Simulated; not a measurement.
**MoS2: response to strain**

MoS2 is deformed so: equal xx and yy strain of -1 %. What stress and forces result, by LAPW, PAW and all-electron datasets made for the crystal?

Computed with an electronic-structure code (DFT PBEsol, scalar-relativistic, unless a step's input says otherwise).

### Step 1. The system as given

Symmetry: R3m, No. 160, trigonal system. Conventional cell: a = 3.163 Å, b = 3.163 Å, c = 18.370 Å, α = 90.00°, β = 90.00°, γ = 120.00°. Mo (site symmetry 3m) has 6 S at 2.36 Å as nearest neighbours. Around S (site symmetry 3m) lie 3 Mo at 2.36 Å.

As a file:

```
CELL_PARAMETERS angstrom
1.58150 0.91308 6.12333
-1.58150 0.91308 6.12333
0.00000 -1.82616 6.12333
ATOMIC_POSITIONS crystal
Mo 0.00000 0.00000 0.00000
S 0.74840 0.74840 0.74840
S 0.58490 0.58490 0.58490
```

Atoms are numbered in the order of the input: Mo1, S2, S3.

### Step 2. The deformed structure

Space group R3m before, R3m after.

### Step 3. LAPW, all electrons

input.yaml reads:

```yaml
crystal:
  lattice:
    - [1.5656853532, 0.9039488601, 6.12333]
    - [-1.5656853532, 0.9039488601, 6.12333]
    - [0.0, -1.8078977203, 6.12333]
  atoms:
    - { symbol: Mo, position: [0.0, 0.0, 0.0] }
    - { symbol: S, position: [0.7484, 0.7484, 0.7484] }
    - { symbol: S, position: [0.5849, 0.5849, 0.5849] }
kpoints:
  mp_grid: { grid: [13, 13, 13] }
  band_path:
    path:
      - [0.0, 0.0, 0.0]
      - [0.5, 0.5, 0.5]
      - [0.8188048214, 0.1811951786, 0.5]
      - [0.5, -0.1811951786, 0.1811951786]
      - [0.5, 0.0, 0.0]
      - [0.0, 0.0, 0.0]
      - [0.3405975893, -0.3405975893, 0.0]
      - [0.6594024107, 0.0, 0.3405975893]
      - [0.5, 0.0, 0.5]
    npoints: 5
scf:
  occupations: { method: fermi_dirac, width: 0.05 }
hamiltonian:
  xc: pbesol
  pseudopotentials: { kind: all_electron, lapw: { basis_error: 0.0005 } }
output:
  forces: true
  stress: true
  eigenvalues: true
```

On the command line:

```
$ dft run input.yaml --threads 1 --pin off --max-ram 6144MiB --backend cpu --events-out ev --progress --plain --runs-dir out
```

Log, shortened:

```text
LAPW: plane waves up to 8.853 Å⁻¹, error target 5.0e-4 eV per atom; small_component_spin mean_spin; S in spheres of 1.051 Å, 14 of its electrons in bands, Dirac shells []; Mo in spheres of 1.299 Å, 30 of its electrons in bands, Dirac shells []
[...]
Pseudopotentials: kind: all_electron
Pseudopotential: Mo, LAPW, valence charge 30, Koelling and Harmon's equation, gaussian nucleus
Pseudopotential: S, LAPW, valence charge 14, Koelling and Harmon's equation, gaussian nucleus
Functional definition: PBEsol
[...]
Crystal: 3 atoms, lattice volume = 51.998 Å³
Basis set: ecut = 298.6133699819907 eV, 617 PW (Γ), FFT grids on a1−a3, a2−a3, a3, exchange–correlation at level 2
Bands: 35, of which v1, the nominal top of the filled ones, is band 29 counted from 1 (28 counted from 0)
Symmetry: 6 space group operations
Space group: R3m (ITA 160), of the structure as read, at distance tolerance 3.7e-5 Å
k-points: 231 of 2197 (time reversal used)
[...]
SCF iter   1: F=—  HF=-131814.473220 eV  |F-HF|=—  |Δ(HF+E_count)|=         —  Δρ=6.43e-2  dr2=2.66e0  ethr=4.58e-3  ⟨swp⟩=2.0  Hψ=54123  notcnv=0
[...]
the basis was enlarged: its passes take 10.2 MiB over the memory plan, 1 of 1 planned eigensolver slots
[...]
SCF iter  10: F=-131813.183534 eV  HF=-131813.183534 eV  |F-HF|=6.00e-9  |Δ(HF+E_count)|=   4.45e-8  Δρ=3.35e-6  dr2=7.15e-9  ethr=2.34e-10  ⟨swp⟩=3.0  Hψ=23881  notcnv=0
[...]
NSCF: frozen V_eff on 41 k-points
SCF converged after 10 iterations
Free energy (F): -131813.183534 eV
[...]
E sigma→0 (E₀):  -131813.183533 eV
Entropy (-TS):   -0.000002 eV (-0.001 meV/atom)
Fermi energy:    13.169564 eV
[...]
--- Forces (eV/Å), atoms counted from 1 ---
  atom   1  Mo     0.00000000     0.00000000    -0.00333346
  atom   2  S      0.00000000    -0.00000000     1.26252809
  atom   3  S      0.00000000     0.00000000    -1.25922204
[...]
--- Stress (GPa, compression-positive) ---
        5.554382       0.000000       0.000000
        0.000000       5.554382      -0.000000
        0.000000      -0.000000      11.958811
  P = ⅓ Tr σ = 7.6892 GPa (76.892 kbar)
--- Band table (eV; the first three rows and the last of 231) ---
[...]
```

It took 3.8 min on 1 thread of Arm Neoverse V2, shared host; peak memory 1 GiB.

Result: pressure 7.69 GPa; gap 0.77 eV, indirect from T to S0–S2; largest force 1.263 eV/Å.

### Step 4. PAW on the default files

input.yaml reads:

```yaml
crystal:
  lattice:
    - [1.5656853532, 0.9039488601, 6.12333]
    - [-1.5656853532, 0.9039488601, 6.12333]
    - [0.0, -1.8078977203, 6.12333]
  atoms:
    - { symbol: Mo, position: [0.0, 0.0, 0.0] }
    - { symbol: S, position: [0.7484, 0.7484, 0.7484] }
    - { symbol: S, position: [0.5849, 0.5849, 0.5849] }
kpoints:
  mp_grid: { grid: [13, 13, 13] }
scf:
  occupations: { method: fermi_dirac, width: 0.05 }
hamiltonian:
  xc: pbesol
  pseudopotentials: { kind: paw }
output:
  forces: true
  stress: true
  eigenvalues: true
  efg: { contact_densities: true }
```

On the command line:

```
$ dft run input.yaml --threads 1 --pin off --max-ram 6144MiB --backend cpu --events-out ev --progress --plain --runs-dir out
```

Log, shortened:

```text
[...]
Mo: output.efg is read without spin–orbit coupling, which moves field gradients at and beside such atoms by some per cent and up to a factor of two; PAW files take it under magnetization.noncollinear and magnetization.spin_orbit
[...]
Pseudopotentials: kind: paw
Pseudopotential: Mo, paw, valence charge 14, recommended cutoff 420 eV (normal)
Pseudopotential: S, paw, valence charge 6, recommended cutoff 420 eV (normal)
[... 1 set-up line as earlier in the session ...]
[...]
Crystal: 3 atoms, lattice volume = 51.998 Å³
Basis set: ecut = 420 eV, 999 PW (Γ), FFT grids on a1−a3, a2−a3, a3, exchange–correlation on 48×48×90 points (8 copies of the dense FFT grid, shifted against one another)
Bands: 17, of which v1, the nominal top of the filled ones, is band 13 counted from 1 (12 counted from 0)
[... 1 set-up line as earlier in the session ...]
[...]
--- Stress (GPa, compression-positive) ---
        5.532947       0.000000       0.000000
        0.000000       5.532947      -0.000000
        0.000000      -0.000000      11.948458
  P = ⅓ Tr σ = 7.6715 GPa (76.715 kbar)
--- PAW observables at the nuclei: V_zz in 10²¹ V/m², potentials from the cell's mean, atoms counted from 1 ---
  atom   1  Mo V_zz =    -8.951022   η = 0.0000   by run symmetry: allowed
            electrostatic potential = -6351.824836 V   contact ρ = 594307.554156 e/Å³
  atom   2  S  V_zz =    -6.406825   η = 0.0000   by run symmetry: allowed
            electrostatic potential = -1637.076422 V   contact ρ = 19703.643700 e/Å³
  atom   3  S  V_zz =    -6.264695   η = 0.0000   by run symmetry: allowed
            electrostatic potential = -1637.071846 V   contact ρ = 19703.688736 e/Å³
--- Band table (eV; the first three rows and the last of 231) ---
  k-point 0: bands = ["-50.0910", "-24.3291", "-24.0622", "-24.0622", "-4.0075", "-2.1159", "4.0941", "7.6049", "7.6049", "8.8465", "8.8465", "10.0983", "10.1858", "13.4647", "13.4647", "14.0044", "14.0044"]
[...]
```

Run time: 18 s. Hardware: 1 thread of Arm Neoverse V2, shared host; peak memory 0.52 GiB.

In short: pressure 7.67 GPa; gap on the k mesh 0.86 eV (an odd mesh misses the zone boundary); largest force 1.262 eV/Å; Vzz Mo1 -8.95 (η = 0.00), S2 -6.41 (η = 0.00), S3 -6.26 (η = 0.00) (10²¹ V/m²).

### Step 5. All-electron PAW on datasets made for the crystal

input.yaml, as its differences from that of step 4:

```diff
@@ -15,3 +15,3 @@
   xc: pbesol
-  pseudopotentials: { kind: paw }
+  pseudopotentials: { kind: all_electron, datasets: crystal }
 output:
```

On the command line:

```
$ dft run input.yaml --threads 1 --pin off --max-ram 6144MiB --backend cpu --events-out ev --progress --plain --runs-dir out
```

Log, shortened:

```text
[...]
band count auto-derived: 19 (N_el = 26.0; filled up to band 13; 17 by the electrons, moments and atoms)
Mo: output.efg is read without spin–orbit coupling, which moves field gradients at and beside such atoms by some per cent and up to a factor of two; PAW files take it under magnetization.noncollinear and magnetization.spin_orbit
[...]
[... 1 set-up line as earlier in the session ...]
Pseudopotential: Mo, paw, valence charge 14, recommended cutoff 300 eV (normal), Koelling and Harmon's equation, gaussian nucleus
Pseudopotential: S, paw, valence charge 6, recommended cutoff 300 eV (normal), Koelling and Harmon's equation, gaussian nucleus
[... 1 set-up line as earlier in the session ...]
[...]
Crystal: 3 atoms, lattice volume = 51.998 Å³
Basis set: ecut = 300 eV, 623 PW (Γ), FFT grids on a1−a3, a2−a3, a3, exchange–correlation on 36×36×80 points (8 copies of the dense FFT grid, shifted against one another)
[...]
--- Stress (GPa, compression-positive) ---
        5.552040       0.000000      -0.000000
        0.000000       5.552040      -0.000000
        0.000000      -0.000000      11.957250
  P = ⅓ Tr σ = 7.6871 GPa (76.871 kbar)
--- PAW observables at the nuclei: V_zz in 10²¹ V/m², potentials from the cell's mean, atoms counted from 1 ---
  atom   1  Mo V_zz =    -9.002758   η = 0.0000   by run symmetry: allowed
            electrostatic potential = -6350.032040 V   contact ρ = 594356.001008 e/Å³
  atom   2  S  V_zz =    -6.393523   η = 0.0000   by run symmetry: allowed
            electrostatic potential = -1635.585992 V   contact ρ = 19721.560881 e/Å³
  atom   3  S  V_zz =    -6.250576   η = 0.0000   by run symmetry: allowed
            electrostatic potential = -1635.581760 V   contact ρ = 19721.606262 e/Å³
--- Band table (eV; the first three rows and the last of 231) ---
  k-point 0: bands = ["-48.7285", "-22.9633", "-22.6967", "-22.6967", "-2.6443", "-0.7544", "5.4523", "8.9672", "8.9672", "10.2072", "10.2072", "11.4568", "11.5459", "14.8244", "14.8244", "15.3652", "15.3652"]
[...]
```

Wall time 77 s (1 thread of Arm Neoverse V2, shared host); peak memory 1.3 GiB.

In short: pressure 7.69 GPa; gap on the k mesh 0.87 eV (an odd mesh misses the zone boundary); largest force 1.263 eV/Å; Vzz Mo1 -9.00 (η = 0.00), S2 -6.39 (η = 0.00), S3 -6.25 (η = 0.00) (10²¹ V/m²).

### Step 6. Side by side

Stress (GPa, compression positive):

| method | xx | yy | zz | yz | xz | xy |
| --- | --- | --- | --- | --- | --- | --- |
| LAPW | 5.55 | 5.55 | 11.96 | 0.00 | 0.00 | 0.00 |
| PAW | 5.53 | 5.53 | 11.95 | 0.00 | 0.00 | 0.00 |
| crystal datasets | 5.55 | 5.55 | 11.96 | 0.00 | 0.00 | 0.00 |

Forces (eV/Å):

| atom | LAPW x | LAPW y | LAPW z | PAW x | PAW y | PAW z | crystal datasets x | crystal datasets y | crystal datasets z |
| --- | --- | --- | --- | --- | --- | --- | --- | --- | --- |
| Mo1 | 0.000 | 0.000 | -0.003 | 0.000 | 0.000 | -0.003 | 0.000 | 0.000 | -0.003 |
| S2 | 0.000 | 0.000 | 1.263 | 0.000 | 0.000 | 1.262 | 0.000 | 0.000 | 1.263 |
| S3 | 0.000 | 0.000 | -1.259 | 0.000 | 0.000 | -1.259 | 0.000 | 0.000 | -1.259 |

| method | pressure (GPa) | gap on the k mesh (eV) | largest force (eV/Å) | Vzz Mo1 (10²¹ V/m²) | Vzz S2 (10²¹ V/m²) | Vzz S3 (10²¹ V/m²) | SCF cycles, all passes |
| --- | --- | --- | --- | --- | --- | --- | --- |
| LAPW | 7.69 | 0.87 | 1.263 | – | – | – | 10 |
| PAW | 7.67 | 0.86 | 1.262 | -8.95 | -6.41 | -6.26 | 8 |
| crystal datasets | 7.69 | 0.87 | 1.263 | -9.00 | -6.39 | -6.25 | 11 |

### Step 7. Outcome

| quantity | value |
| --- | --- |
| pressure | LAPW 7.69, PAW 7.67, crystal datasets 7.69 GPa |
| largest shear or deviatoric stress (LAPW) | 4.27 GPa |

The largest part of the stress beyond the pressure is 4.27 GPa in size, in the zz component; the atoms are carried along and not relaxed. No run of the undeformed cell stands beside it, so the pressure holds what the given cell had before the change. PAW: stress within 0.02 GPa of LAPW, forces within 1 meV/Å. Crystal datasets: stress within 0.01 GPa of LAPW, forces within 1 meV/Å.
